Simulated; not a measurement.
# Sb3S2: one candidate of a structure search, part 2 of 4

The task: take a trial cell of Sb3S2 to zero force and stress.

DFT PBE, scalar-relativistic, plane waves, PAW. Earlier steps stand in the parts before.

## (3) Coarse relaxation

Input file input.yaml:

```yaml
crystal:
  lattice:
    - [3.99726794, 0.0, 0.0]
    - [0.0, 3.99726794, 0.0]
    - [0.0, 0.0, 7.40721505]
  atoms:
    - { symbol: Sb, position: [0.0, 0.0, 0.0] }
    - { symbol: Sb, position: [0.5, 0.0, 0.63161503] }
    - { symbol: Sb, position: [0.0, 0.5, 0.36838497] }
    - { symbol: S, position: [0.5, 0.0, 0.25600602] }
    - { symbol: S, position: [0.0, 0.5, 0.74399398] }
basis:
  ecutwfc: 420
kpoints:
  mp_grid: { grid: [4, 4, 4] }
hamiltonian:
  xc: pbe
scf:
  occupations: { method: gaussian, width: 0.1 }
  lower_state_search: "off"
output:
  forces: true
  stress: true
  eigenvalues: true
relax:
  adjacent_minimum: "off"
  f_tol: 0.04
  max_steps: 70
  cell: { stress_tol: 0.4 }
```

Started as:

```
$ dft run input.yaml --threads 1 --pin off --max-ram 2560MiB --backend cpu --events-out ev --progress --plain --runs-dir out
```

The log of the run:

```text
Warning: RAYON_NUM_THREADS=1 ignored (pool sized by the plan → 1); use --threads N
Engine: dft, aarch64-unknown-linux-gnu
Pseudopotentials: kind: paw
Pseudopotential: Sb, paw, valence charge 15, recommended cutoff 420 eV (normal), Sb.paw
Pseudopotential: S, paw, valence charge 6, recommended cutoff 420 eV (normal), S.paw
Functional definition: PBE
  parameter kappa = 0.804
  parameter beta = 0.06672455060314922
  exchange = pbe_x(kappa = kappa, mu = beta*pi^2/3)
  correlation = pbe_c(beta = beta)
Crystal: 5 atoms, lattice volume = 118.354 Å³
Basis set: ecut = 420 eV, 2321 PW (Γ), exchange–correlation on 54×54×100 points (8 copies of the dense FFT grid, shifted against one another)
Bands: 35, of which v1, the nominal top of the filled ones, is band 29 counted from 1 (28 counted from 0)
Symmetry: 8 space group operations
Space group: P-4m2 (ITA 115), of the structure as read, at distance tolerance 4.9e-5 Å
k-points: 18 of 64 (time reversal used)
Non-local potential: Sb, projectors of the file, l = 0: 2, l = 1: 2, l = 2: 2, l = 3: 2
Non-local potential: S, projectors of the file, l = 0: 2, l = 1: 2, l = 2: 2
PAW form: soft (Blöchl's): semilocal exchange-correlation on the pseudo side does not see the compensation charge
PAW one-centre angular grid: Sb, 590 points (default); XC on 64 Gauss nodes
PAW one-centre angular grid: S, 110 points (default); XC on 64 Gauss nodes
Initial density: superposition of atomic densities (neutral atoms: chi_scale 0, normalization atom), corrected by the library's trained network
Initial wavefunctions: pseudopotential atomic-orbital guess
Functional: x = pbe(κ = 0.804, μ = 0.2195149727645171), c = pbe(β = 0.06672455060314922)
SCF iter   1: F=—  HF=-21255.397725 eV  |F-HF|=—  |Δ(HF+E_count)|=         —  Δρ=3.28e-3  dr2=3.63e-2  ethr=1.77e-3  ⟨swp⟩=8.1  Hψ=2814  notcnv=0
preconditioner: auto → LDOS  [metal: Δε(μ)=0.043 eV  Ē_g=8.181 eV  σ=0.100 eV  W_gap=0.23  n_scr=36 (ndim 8)  ℏωp=17.7 eV  f_vac=0.020  D(μ)=4.96/eV (n_scr^D=38)  β→1.0]
SCF iter   2: F=—  HF=-21255.393440 eV  |F-HF|=—  |Δ(HF+E_count)|=   4.29e-3  Δρ=1.45e-3  dr2=3.87e-3  ethr=6.37e-5  ⟨swp⟩=2.9  Hψ=1323  notcnv=0
SCF iter   3: F=—  HF=-21255.393107 eV  |F-HF|=—  |Δ(HF+E_count)|=   3.33e-4  Δρ=9.21e-4  dr2=2.50e-3  ethr=6.80e-6  ⟨swp⟩=2.0  Hψ=1128  notcnv=0
SCF iter   4: F=—  HF=-21255.392562 eV  |F-HF|=—  |Δ(HF+E_count)|=   5.45e-4  Δρ=2.25e-4  dr2=9.56e-5  ethr=4.39e-6  ⟨swp⟩=2.0  Hψ=1118  notcnv=0
SCF iter   5: F=—  HF=-21255.392565 eV  |F-HF|=—  |Δ(HF+E_count)|=   3.59e-6  Δρ=1.09e-4  dr2=2.62e-5  ethr=1.68e-7  ⟨swp⟩=2.0  Hψ=1125  notcnv=0
SCF iter   6: F=—  HF=-21255.392560 eV  |F-HF|=—  |Δ(HF+E_count)|=   5.71e-6  Δρ=2.49e-5  dr2=5.93e-7  ethr=4.60e-8  ⟨swp⟩=2.0  Hψ=1110  notcnv=0
SCF iter   7: F=-21255.392560 eV  HF=-21255.392560 eV  |F-HF|=8.78e-9  |Δ(HF+E_count)|=   6.30e-7  Δρ=3.42e-6  dr2=1.24e-8  ethr=1.75e-10  ⟨swp⟩=9.1  Hψ=2850  notcnv=0
SCF 1 converged in 7 iterations: F = -21255.392560 eV  dr2 = 1.24e-8
relax step   1: F+E_penalty+E_count = -21255.39256041 eV  Δ(F+E_penalty+E_count) = +0.000e0 eV  max|allowed force component| = 5.666e-1 eV/Å  Δτ_max = 0.0000 Å  P = +5.648 GPa  Ω = 118.354 Å³  (7 SCF iters, dr2 threshold 1.00e-7 eV, accepted)
Crystal: 5 atoms, lattice volume = 127.543 Å³
Basis set: ecut = 420 eV, 2481 PW (Γ), exchange–correlation on 54×54×100 points (8 copies of the dense FFT grid, shifted against one another)
Initial density: handed on by an earlier stage of this run
Initial wavefunctions: those handed on with the density
iter 1 solved again at ethr=6.19e-5 eV; its pass at ethr=3.10e-3 eV (dr2=3.53e-2 eV) is discarded
SCF iter   1: F=—  HF=-21255.717454 eV  |F-HF|=—  |Δ(HF+E_count)|=         —  Δρ=3.62e-3  dr2=3.51e-2  ethr=6.19e-5  ⟨swp⟩=1.1  Hψ=3787  notcnv=0
preconditioner: auto → LDOS  [metal: Δε(μ)=0.020 eV  Ē_g=7.799 eV  σ=0.100 eV  W_gap=0.11  n_scr=36 (ndim 8)  ℏωp=17.1 eV  f_vac=0.022  D(μ)=4.54/eV (n_scr^D=38)  β→1.0]
SCF iter   2: F=—  HF=-21255.712188 eV  |F-HF|=—  |Δ(HF+E_count)|=   5.27e-3  Δρ=1.27e-3  dr2=2.73e-3  ethr=6.16e-5  ⟨swp⟩=2.7  Hψ=997  notcnv=0
SCF iter   3: F=—  HF=-21255.712153 eV  |F-HF|=—  |Δ(HF+E_count)|=   3.41e-5  Δρ=9.66e-4  dr2=1.72e-3  ethr=4.78e-6  ⟨swp⟩=2.0  Hψ=1061  notcnv=0
SCF iter   4: F=—  HF=-21255.711667 eV  |F-HF|=—  |Δ(HF+E_count)|=   4.86e-4  Δρ=1.61e-4  dr2=5.20e-5  ethr=3.01e-6  ⟨swp⟩=2.0  Hψ=1055  notcnv=0
SCF iter   5: F=—  HF=-21255.711698 eV  |F-HF|=—  |Δ(HF+E_count)|=   3.11e-5  Δρ=4.07e-5  dr2=3.88e-6  ethr=9.12e-8  ⟨swp⟩=2.6  Hψ=960  notcnv=0
SCF iter   6: F=—  HF=-21255.711699 eV  |F-HF|=—  |Δ(HF+E_count)|=   7.17e-7  Δρ=1.24e-5  dr2=5.66e-7  ethr=8.77e-10  ⟨swp⟩=7.0  Hψ=2661  notcnv=0
SCF iter   7: F=-21255.711699 eV  HF=-21255.711699 eV  |F-HF|=2.19e-8  |Δ(HF+E_count)|=   7.74e-8  Δρ=3.49e-6  dr2=3.17e-8  ethr=8.77e-10  ⟨swp⟩=4.2  Hψ=2024  notcnv=0
SCF 2 converged in 7 iterations: F = -21255.711699 eV  dr2 = 3.17e-8
relax step   2: F+E_penalty+E_count = -21255.71169874 eV  Δ(F+E_penalty+E_count) = -3.191e-1 eV  max|allowed force component| = 3.973e-1 eV/Å  Δτ_max = 0.0538 Å  P = +0.055 GPa  Ω = 127.543 Å³  energy of the carried Pulay correction = -1.726e-3 eV  (7 SCF iters, dr2 threshold 5.00e-7 eV, accepted)
Crystal: 5 atoms, lattice volume = 128.519 Å³
Basis set: ecut = 420 eV, 2499 PW (Γ), exchange–correlation on 54×54×100 points (8 copies of the dense FFT grid, shifted against one another)
iter 1 solved again at ethr=1.18e-4 eV; its pass at ethr=3.10e-3 eV (dr2=6.71e-2 eV) is discarded
SCF iter   1: F=—  HF=-21255.947092 eV  |F-HF|=—  |Δ(HF+E_count)|=         —  Δρ=3.53e-3  dr2=6.70e-2  ethr=1.18e-4  ⟨swp⟩=1.1  Hψ=3653  notcnv=0
preconditioner: auto → LDOS  [metal: Δε(μ)=0.102 eV  Ē_g=7.743 eV  σ=0.100 eV  W_gap=0.45  n_scr=38 (ndim 8)  ℏωp=17.0 eV  f_vac=0.017  D(μ)=2.97/eV (n_scr^D=16)  β→1.0]
SCF iter   2: F=—  HF=-21255.939809 eV  |F-HF|=—  |Δ(HF+E_count)|=   7.28e-3  Δρ=1.99e-3  dr2=7.27e-3  ethr=1.18e-4  ⟨swp⟩=2.2  Hψ=937  notcnv=0
SCF iter   3: F=—  HF=-21255.938485 eV  |F-HF|=—  |Δ(HF+E_count)|=   1.32e-3  Δρ=8.67e-4  dr2=2.55e-3  ethr=1.28e-5  ⟨swp⟩=2.0  Hψ=1060  notcnv=0
SCF iter   4: F=—  HF=-21255.938058 eV  |F-HF|=—  |Δ(HF+E_count)|=   4.27e-4  Δρ=2.73e-4  dr2=3.18e-4  ethr=4.47e-6  ⟨swp⟩=2.4  Hψ=1064  notcnv=0
SCF iter   5: F=—  HF=-21255.938102 eV  |F-HF|=—  |Δ(HF+E_count)|=   4.38e-5  Δρ=5.82e-5  dr2=1.50e-5  ethr=5.58e-7  ⟨swp⟩=2.1  Hψ=734  notcnv=0
SCF iter   6: F=-21255.938100 eV  HF=-21255.938101 eV  |F-HF|=1.75e-7  |Δ(HF+E_count)|=   1.60e-6  Δρ=1.11e-5  dr2=3.51e-7  ethr=8.77e-10  ⟨swp⟩=5.3  Hψ=3136  notcnv=0
SCF 3 converged in 6 iterations: F = -21255.938100 eV  dr2 = 3.51e-7
relax step   3: F+E_penalty+E_count = -21255.93810046 eV  Δ(F+E_penalty+E_count) = -2.264e-1 eV  max|allowed force component| = 2.229e-1 eV/Å  Δτ_max = 0.0817 Å  P = -0.634 GPa  Ω = 128.519 Å³  energy of the carried Pulay correction = -1.902e-3 eV  (6 SCF iters, dr2 threshold 5.00e-7 eV, accepted)
[... from here on, the SCF cycles and remarks between the steps are left out ...]
relax step   4: F+E_penalty+E_count = -21256.21078636 eV  Δ(F+E_penalty+E_count) = -2.727e-1 eV  max|allowed force component| = 2.550e-1 eV/Å  Δτ_max = 0.0764 Å  P = -0.068 GPa  Ω = 126.867 Å³  energy of the carried Pulay correction = -1.603e-3 eV  (6 SCF iters, dr2 threshold 5.00e-7 eV, accepted)
relax step   5: F+E_penalty+E_count = -21256.41866215 eV  Δ(F+E_penalty+E_count) = -2.079e-1 eV  max|allowed force component| = 2.177e-1 eV/Å  Δτ_max = 0.0732 Å  P = +0.363 GPa  Ω = 125.351 Å³  energy of the carried Pulay correction = -1.326e-3 eV  (7 SCF iters, dr2 threshold 5.00e-7 eV, accepted)
relax step   6: F+E_penalty+E_count = -21256.47592762 eV  Δ(F+E_penalty+E_count) = -5.727e-2 eV  max|allowed force component| = 1.393e-1 eV/Å  Δτ_max = 0.0881 Å  P = +0.524 GPa  Ω = 124.604 Å³  energy of the carried Pulay correction = -1.188e-3 eV  (7 SCF iters, dr2 threshold 5.00e-7 eV, accepted)
relax step   7: F+E_penalty+E_count = -21256.48612178 eV  Δ(F+E_penalty+E_count) = -1.019e-2 eV  max|allowed force component| = 4.608e-2 eV/Å  Δτ_max = 0.0384 Å  P = -0.423 GPa  Ω = 125.837 Å³  energy of the carried Pulay correction = -1.415e-3 eV  (6 SCF iters, dr2 threshold 5.00e-7 eV, accepted)
relax step   8: F+E_penalty+E_count = -21256.48914265 eV  Δ(F+E_penalty+E_count) = -3.021e-3 eV  max|allowed force component| = 8.514e-2 eV/Å  Δτ_max = 0.0207 Å  P = -0.097 GPa  Ω = 125.218 Å³  energy of the carried Pulay correction = -1.302e-3 eV  (6 SCF iters, dr2 threshold 5.00e-7 eV, accepted)
relax step   9: F+E_penalty+E_count = -21256.49166939 eV  Δ(F+E_penalty+E_count) = -2.527e-3 eV  max|allowed force component| = 5.824e-2 eV/Å  Δτ_max = 0.0163 Å  P = -0.076 GPa  Ω = 124.937 Å³  energy of the carried Pulay correction = -1.250e-3 eV  (6 SCF iters, dr2 threshold 4.53e-7 eV, accepted)
relax step  10: F+E_penalty+E_count = -21256.50135969 eV  Δ(F+E_penalty+E_count) = -9.690e-3 eV  max|allowed force component| = 1.676e-2 eV/Å  Δτ_max = 0.0762 Å  P = -0.379 GPa  Ω = 123.500 Å³  energy of the carried Pulay correction = -9.827e-4 eV  (7 SCF iters, dr2 threshold 2.12e-7 eV, accepted)
relax step  11: F+E_penalty+E_count = -21256.37883052 eV  Δ(F+E_penalty+E_count) = +1.225e-1 eV  max|allowed force component| = 6.435e-1 eV/Å  Δτ_max = 0.1959 Å  P = +1.857 GPa  Ω = 117.643 Å³  energy of the carried Pulay correction = +1.390e-4 eV  (8 SCF iters, dr2 threshold 5.00e-7 eV, rejected (line search))
relax step  12: F+E_penalty+E_count = -21256.51675772 eV  Δ(F+E_penalty+E_count) = -1.540e-2 eV  max|allowed force component| = 9.147e-2 eV/Å  Δτ_max = 0.0115 Å  P = -0.246 GPa  Ω = 122.092 Å³  energy of the carried Pulay correction = -7.179e-4 eV  (10 SCF iters, accepted)
relax step  13: F+E_penalty+E_count = -21256.52459093 eV  Δ(F+E_penalty+E_count) = -7.833e-3 eV  max|allowed force component| = 4.308e-2 eV/Å  Δτ_max = 0.0444 Å  P = -0.396 GPa  Ω = 120.966 Å³  energy of the carried Pulay correction = -5.041e-4 eV  (6 SCF iters, dr2 threshold 5.00e-7 eV, accepted)
relax step  14: F+E_penalty+E_count = -21256.52327439 eV  Δ(F+E_penalty+E_count) = +1.317e-3 eV  max|allowed force component| = 3.849e-2 eV/Å  Δτ_max = 0.0125 Å  P = +0.677 GPa  Ω = 119.573 Å³  energy of the carried Pulay correction = -2.368e-4 eV  (6 SCF iters, dr2 threshold 5.00e-7 eV, rejected (line search))
relax step  15: F+E_penalty+E_count = -21256.52593470 eV  Δ(F+E_penalty+E_count) = -1.344e-3 eV  max|allowed force component| = 9.219e-3 eV/Å  Δτ_max = 0.0081 Å  P = -0.004 GPa  Ω = 120.402 Å³  energy of the carried Pulay correction = -3.963e-4 eV  (6 SCF iters, accepted)
relax step  16: F+E_penalty+E_count = -21256.63487772 eV  Δ(F+E_penalty+E_count) = -1.089e-1 eV  max|allowed force component| = 1.241e-2 eV/Å  Δτ_max = 0.0000 Å  P = +1.326 GPa  Ω = 120.402 Å³  stress off target by 3.63e0 GPa  SCF on the basis re-selected at this cell (its energy is not comparable with the rows above)  (6 SCF iters)
relax step  17: F+E_penalty+E_count = -21256.66582442 eV  Δ(F+E_penalty+E_count) = -3.095e-2 eV  max|allowed force component| = 3.125e-2 eV/Å  Δτ_max = 0.0080 Å  P = +0.753 GPa  Ω = 120.937 Å³  energy of the carried Pulay correction = -1.024e-4 eV  (6 SCF iters, dr2 threshold 5.00e-7 eV, accepted)
relax step  18: F+E_penalty+E_count = -21256.68257771 eV  Δ(F+E_penalty+E_count) = -1.675e-2 eV  max|allowed force component| = 7.729e-3 eV/Å  Δτ_max = 0.0091 Å  P = -0.094 GPa  Ω = 121.972 Å³  energy of the carried Pulay correction = -3.032e-4 eV  (6 SCF iters, dr2 threshold 5.00e-7 eV, accepted)
Basis set: ecut = 420 eV, 2349 PW (Γ), exchange–correlation on 48×48×144 points (8 copies of the dense FFT grid, shifted against one another)
iter 1 solved again at ethr=4.19e-7 eV; its pass at ethr=3.10e-3 eV (dr2=2.39e-4 eV) is discarded
SCF iter   1: F=—  HF=-21256.682804 eV  |F-HF|=—  |Δ(HF+E_count)|=         —  Δρ=2.91e-5  dr2=1.53e-7  ethr=4.19e-7  ⟨swp⟩=3.0  Hψ=4232  notcnv=0
eigensolver tolerance schedule: the retry pair's looser diagonalisation over-reported the residual by 1559.11 of it (diagonalisation noise at 0.27 of the residual, at the tolerance the schedule requests for it); recorded, not acted on — ethr = c·dr2/N_el stays at c = 1.0e-1
preconditioner: auto → Resta (q_TF=auto, 2.403 Å⁻¹)  ε∞=5.8  [insulator: Δε(μ)=0.231 eV  Ē_g=8.003 eV  σ=0.100 eV  W_gap=0.77  n_scr=26 (ndim 8)  ℏωp=17.5 eV  f_vac=0.000  D(μ)=2.04/eV (n_scr^D=4)  ε∞_Penn≈5.8]
SCF iter   2: F=—  HF=-21256.682874 eV  |F-HF|=—  |Δ(HF+E_count)|=   6.94e-5  Δρ=1.52e-5  dr2=4.54e-8  ethr=2.68e-10  ⟨swp⟩=2.8  Hψ=1219  notcnv=0
SCF iter   3: F=—  HF=-21256.682874 eV  |F-HF|=—  |Δ(HF+E_count)|=   2.07e-7  Δρ=1.96e-6  dr2=3.53e-9  ethr=7.96e-11  ⟨swp⟩=2.0  Hψ=976  notcnv=0
iter 4 did not close the SCF: its close was put off for the readings that it lacked (scf_convergence_deferred on its scf_iter line)
SCF iter   4: F=-21256.682874 eV  HF=-21256.682874 eV  |F-HF|=5.38e-10  |Δ(HF+E_count)|=   3.20e-9  Δρ=6.62e-7  dr2=7.05e-10  ethr=6.20e-12  ⟨swp⟩=2.8  Hψ=1136  notcnv=0
iter 5 did not close the SCF: its close was put off for the readings that it lacked (scf_convergence_deferred on its scf_iter line)
SCF iter   5: F=-21256.682874 eV  HF=-21256.682874 eV  |F-HF|=0.00e0  |Δ(HF+E_count)|=  6.48e-10  Δρ=1.49e-7  dr2=3.24e-11  ethr=1.24e-12  ⟨swp⟩=2.0  Hψ=825  notcnv=0
SCF iter   6: F=-21256.682874 eV  HF=-21256.682874 eV  |F-HF|=1.09e-11  |Δ(HF+E_count)|=  1.82e-11  Δρ=4.67e-8  dr2=2.91e-12  ethr=1.00e-12  ⟨swp⟩=2.0  Hψ=1544  notcnv=0
SCF 19 converged in 6 iterations: F = -21256.682874 eV  dr2 = 2.91e-12
relax step  19: F+E_penalty+E_count = -21256.68287404 eV  Δ(F+E_penalty+E_count) = -2.963e-4 eV  max|allowed force component| = 7.732e-3 eV/Å  Δτ_max = 0.0000 Å  P = -0.098 GPa  Ω = 121.972 Å³  stress off target by 1.17e-1 GPa  SCF on the basis re-selected at this cell (its energy is not comparable with the rows above)  (6 SCF iters)
basis re-selected at this cell: Δ(F+E_penalty+E_count) = -2.963e-4 eV, ΔP = -0.004 GPa vs the last step (what re-selecting the basis moved, of the pressure what is left beyond the Pulay correction that the steps carried, after the strain that the cell walked since its last selection, with what the two solves' SCF thresholds leave and, on support functions, any second-order correction that the steps lacked; it is no measure of the basis error at this ecutwfc). The dense FFT grid was sized anew with the basis: this SCF ran on 24×24×72 points, the steps before it on 25×25×64, so part of this shift can come from that change (see relax.cell in the input reference). This SCF's stress stands 1.17e-1 GPa from its target on what of the cell is left free (relax.cell.stress_tol is 4.00e-1 GPa) and its largest allowed force component is 7.73e-3 eV/Å (relax.f_tol is 4.00e-2 eV/Å): within both
SCF converged after 6 iterations
Free energy (F): -21256.682874 eV
Harris-Foulkes:  -21256.682874 eV  (|F-HF|=1.09e-11)
Internal energy: -21256.672681 eV  (E = F + TS)
E sigma→0 (E₀):  -21256.677778 eV
Entropy (-TS):   -0.010193 eV (-2.039 meV/atom)
Fermi energy:    9.776524 eV
--- Per-component energies (eV) ---
  E_band       = -483.902007
  E_kinetic    = 828.440477
  E_local      = -5024.443367  (includes V_loc(G=0)·N_el)
  E_nonlocal   = 1141.329586
  E_hartree    = 2258.736633
  E_xc         = -608.143054
  E_vxc        = -461.604721  (∫ρ·V_xc dr)
  E_paw        = -14922.005916  (= ΣΔE_a)
  E_vpaw       = -1485.097241  (= ΣTr[D̂ρ^β])
  E_aug_tail   = -0.000001  (compensation charges beyond the density's cutoff)
  E_ewald      = -4930.587040
  E_smearing   = -0.010193  (= −TS)
  E_closure    = 0.000000  (closes the sum)
  Σ components = -21256.682874   (vs F -21256.682874, Δ=0.00e0)
--- Forces (eV/Å), atoms counted from 1 ---
  atom   1  Sb     0.00000000     0.00000000    -0.00000000
  atom   2  Sb    -0.00000000     0.00000000    -0.00773178
  atom   3  Sb    -0.00000000    -0.00000000     0.00773178
  atom   4  S     -0.00000000    -0.00000000     0.00572849
  atom   5  S     -0.00000000    -0.00000000    -0.00572849
  max |Σ_I F_I| component: 5.90e-17 eV/Å
--- Stress (GPa, compression-positive) ---
       -0.116522       0.000000       0.000000
        0.000000      -0.116522       0.000000
        0.000000       0.000000      -0.061834
  P = ⅓ Tr σ = -0.0983 GPa (-0.983 kbar)
--- Band table (eV; the first three rows and the last of 18) ---
  k-point 0: bands = ["-19.7654", "-19.7508", "-19.7267", "-19.7267", "-19.7230", "-19.7189", "-19.7039", "-19.6952", "-19.6791", "-19.6791", "-19.5689", "-19.5368", "-19.5368", "-19.5266", "-19.4852", "-4.7641", "-4.2450", "-1.5425", "0.9451", "1.6988", "6.3385", "6.9030", "6.9030", "7.4206", "7.4206", "7.6037", "9.2384", "10.7027", "10.7027", "10.9558", "12.8324", "12.8324", "12.9941", "13.4462", "13.8865"]
  k-point 1: bands = ["-19.7654", "-19.7508", "-19.7267", "-19.7267", "-19.7230", "-19.7189", "-19.7039", "-19.6952", "-19.6791", "-19.6791", "-19.5689", "-19.5368", "-19.5368", "-19.5266", "-19.4852", "-4.7050", "-4.3427", "-1.3027", "0.2812", "2.2803", "6.1078", "6.9453", "6.9453", "7.3539", "7.3539", "7.8157", "8.9480", "10.9024", "10.9024", "11.3065", "12.3596", "12.3596", "12.7141", "13.6139", "14.2386"]
  k-point 2: bands = ["-19.7654", "-19.7508", "-19.7268", "-19.7268", "-19.7230", "-19.7189", "-19.7039", "-19.6952", "-19.6791", "-19.6791", "-19.5689", "-19.5368", "-19.5368", "-19.5266", "-19.4852", "-4.5658", "-4.5179", "-0.8600", "-0.3718", "2.6628", "5.8840", "7.0056", "7.0056", "7.2701", "7.2701", "8.0964", "8.6018", "11.2389", "11.2389", "11.8454", "11.8542", "11.8542", "12.2281", "13.8580", "13.9886"]
  k-point 17: bands = ["-19.7533", "-19.7386", "-19.7386", "-19.7333", "-19.7040", "-19.7040", "-19.6940", "-19.6797", "-19.6797", "-19.6742", "-19.5485", "-19.5482", "-19.5482", "-19.5059", "-19.4667", "-2.6474", "-2.6474", "1.4519", "1.7126", "1.7126", "3.6030", "4.0538", "4.8025", "5.4539", "5.7247", "5.7247", "7.1122", "8.1776", "8.1776", "8.2706", "10.6608", "10.6733", "10.6733", "11.6652", "12.5450"]
--- Relaxed structure (17 steps of the walk, 15 accepted, 2 SCFs on fresh bases) ---
  F+E_penalty+E_count = -21256.68287404 eV   max|allowed force component| = 7.732e-3 eV/Å   (the final SCF, on the basis selected at the relaxed cell)
  cell:  # Å, volume = 121.9721 Å³
    - [3.5516979230785033, -6.271959508660551e-34, -7.918348879683947e-33]
    - [-1.2543919017321103e-33, 3.5516979230785033, 0.0]
    - [-1.4673250298238843e-32, 0.0, 9.669154587956896]
  atoms:
    - { symbol: Sb, position: [-3.140206911559652e-33, 1.0251421297043292e-85, 1.4051625051524383e-19] }
    - { symbol: Sb, position: [0.5, 4.4965148739538445e-67, 0.6163373762194823] }
    - { symbol: Sb, position: [2.322331770420793e-33, 0.5, 0.3836626237805177] }
    - { symbol: S, position: [0.5, 1.6794046764845445e-67, 0.23019602979875237] }
    - { symbol: S, position: [-3.216092233933369e-34, 0.5, 0.7698039702012475] }
```

It took 2.4 min on 1 thread of Arm Neoverse V2, shared host; peak memory 0.35 GiB.

Relaxation path:

| step | energy from step 1 (eV/cell) | largest force component (eV/Å) | pressure (GPa) | volume (Å³) |
| --- | --- | --- | --- | --- |
| 1 | 0.0000 | 0.5666 | 5.65 | 118.35 |
| 2 | -0.3191 | 0.3973 | 0.05 | 127.54 |
| 3 | -0.5455 | 0.2229 | -0.63 | 128.52 |
| 4 | -0.8182 | 0.2550 | -0.07 | 126.87 |
| 5 | -1.0261 | 0.2177 | 0.36 | 125.35 |
| 6 | -1.0834 | 0.1393 | 0.52 | 124.60 |
| 7 | -1.0936 | 0.0461 | -0.42 | 125.84 |
| 8 | -1.0966 | 0.0851 | -0.10 | 125.22 |
| 9 | -1.0991 | 0.0582 | -0.08 | 124.94 |
| 10 | -1.1088 | 0.0168 | -0.38 | 123.50 |
| 11 | -0.9863 | 0.6435 | 1.86 | 117.64 |
| 12 | -1.1242 | 0.0915 | -0.25 | 122.09 |
| 13 | -1.1320 | 0.0431 | -0.40 | 120.97 |
| 14 | -1.1307 | 0.0385 | 0.68 | 119.57 |
| 15 | -1.1334 | 0.0092 | 0.00 | 120.40 |
| 16 | -1.2423 | 0.0124 | 1.33 | 120.40 |
| 17 | -1.2733 | 0.0312 | 0.75 | 120.94 |
| 18 | -1.2900 | 0.0077 | -0.09 | 121.97 |
| 19 | -1.2903 | 0.0077 | -0.10 | 121.97 |

Step 1 is the start. Steps 16, 19 each repeat the geometry before them on a plane-wave basis chosen anew, so the energy can jump there without any move. Steps 11, 14 were tried and not accepted.

|  | before | after | change |
| --- | --- | --- | --- |
| a (Å) | 3.997 | 3.552 | -11.1 % |
| b (Å) | 3.997 | 3.552 | -11.1 % |
| c (Å) | 7.407 | 9.669 | +30.5 % |
| volume (Å³/atom) | 23.67 | 24.39 | +3.1 % |
| shortest distance (Å) | 2.755 | 2.847 | +3.4 % |
| space group (0.01 Å) | P-4m2 | P-4m2 | same |

The run keeps the 8 symmetry operations of the start, so it could not have lowered the symmetry.

(Continued in part 3 of 4.)
